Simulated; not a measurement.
# In3Se: the cost of one run

Program: an electronic-structure code. Level of theory: DFT PBE+D3(BJ), scalar-relativistic, plane waves, PAW. These are calculated values, not measurements.

4 further runs of the same task are left out: 1 that didn't finish, 3 set aside as unsound or not needed. Runs told in other sessions of the task aren't counted.

### 1 The system as given

The structure is cubic, space group Pm-3m (No. 221). The conventional cell has a = 4.701 Å, b = 4.701 Å, c = 4.701 Å, α = 90.00°, β = 90.00°, γ = 90.00°. Around In (site symmetry 4/mmm) lie 8 In at 3.32 Å and 4 Se at 3.32 Å. Se (site symmetry m-3m) is surrounded by 12 In at 3.32 Å.

Structure file:

```
In Se
1.0
     0.00000   -4.70090    0.00000
     0.00000    0.00000   -4.70090
    14.10269    0.00000    0.00000
In Se
9 3
Direct
  0.50000 0.50000 0.00000
  0.50000 0.50000 0.33333
  0.50000 0.50000 0.66667
  0.00000 0.50000 0.16667
  0.00000 0.50000 0.50000
  0.00000 0.50000 0.83333
  0.50000 0.00000 0.16667
  0.50000 0.00000 0.50000
  0.50000 0.00000 0.83333
  0.00000 0.00000 0.00000
  0.00000 0.00000 0.33333
  0.00000 0.00000 0.66667
```

It goes back to an entry of the Materials Project, which need not be the stable form.

It is built from the cell relaxed beforehand with the same method (25.97 Å³/atom).

### 2 The reference cell

The cell is repeated 3 times, 12 atoms in all. The reference gives a free energy of -66793.3350 eV, pressure 0.03 GPa, largest force 0.000 eV/Å and gap on the mesh none (metal). It was computed beforehand with the settings of the runs below.

### 3 The scan: a stacking-fault curve

The cut lies on the cell's a–b face, a (1 0 0) plane of area 22.10 Å², between layers 2.35 Å apart (In, Se below, In above); the cell is 14.1 Å thick. Vector c is tilted by f times 1·a + 0·b (length 4.701 Å) with the atoms' Cartesian places fixed: one unrelaxed fault per cell.

### 4 At f = 0.200

Input file input.yaml:

```yaml
crystal:
  lattice:
    - [0.0, -4.7008968684, 0.0]
    - [0.0, 0.0, -4.7008968684]
    - [14.1026906053, -0.9401793737, 0.0]
  atoms:
    - { symbol: In, position: [0.31667, 0.5, 0.91665] }
    - { symbol: In, position: [0.4500033333, 0.5, 0.2499833333] }
    - { symbol: In, position: [0.3833366667, 0.5, 0.5833166667] }
    - { symbol: In, position: [0.9833366667, 0.5, 0.0833166667] }
    - { symbol: In, position: [0.91667, 0.5, 0.41665] }
    - { symbol: In, position: [0.8500033333, 0.5, 0.7499833333] }
    - { symbol: In, position: [0.4833366667, 1.0, 0.0833166667] }
    - { symbol: In, position: [0.41667, 1.0, 0.41665] }
    - { symbol: In, position: [0.3500033333, 1.0, 0.7499833333] }
    - { symbol: Se, position: [-0.18333, 0.0, 0.91665] }
    - { symbol: Se, position: [-0.0499966667, 0.0, 0.2499833333] }
    - { symbol: Se, position: [-0.1166633333, 0.0, 0.5833166667] }
basis:
  ecutwfc: 420
kpoints:
  mp_grid: { grid: [10, 10, 4] }
hamiltonian:
  xc: pbe
  dispersion: d3bj
scf:
  occupations: { method: gaussian, width: 0.15 }
output:
  forces: true
  stress: true
  eigenvalues: true
```

Started as:

```bash
$ dft run input.yaml --threads 2 --pin off --max-ram 5120MiB --backend cpu --events-out ev --progress --plain --runs-dir out
```

**Question.** How long does this run take on 2 threads of Intel Xeon Platinum 8488C (Sapphire Rapids), shared host, and how much memory does it need?

About 2.2 min, with a peak of 2.6 GiB.
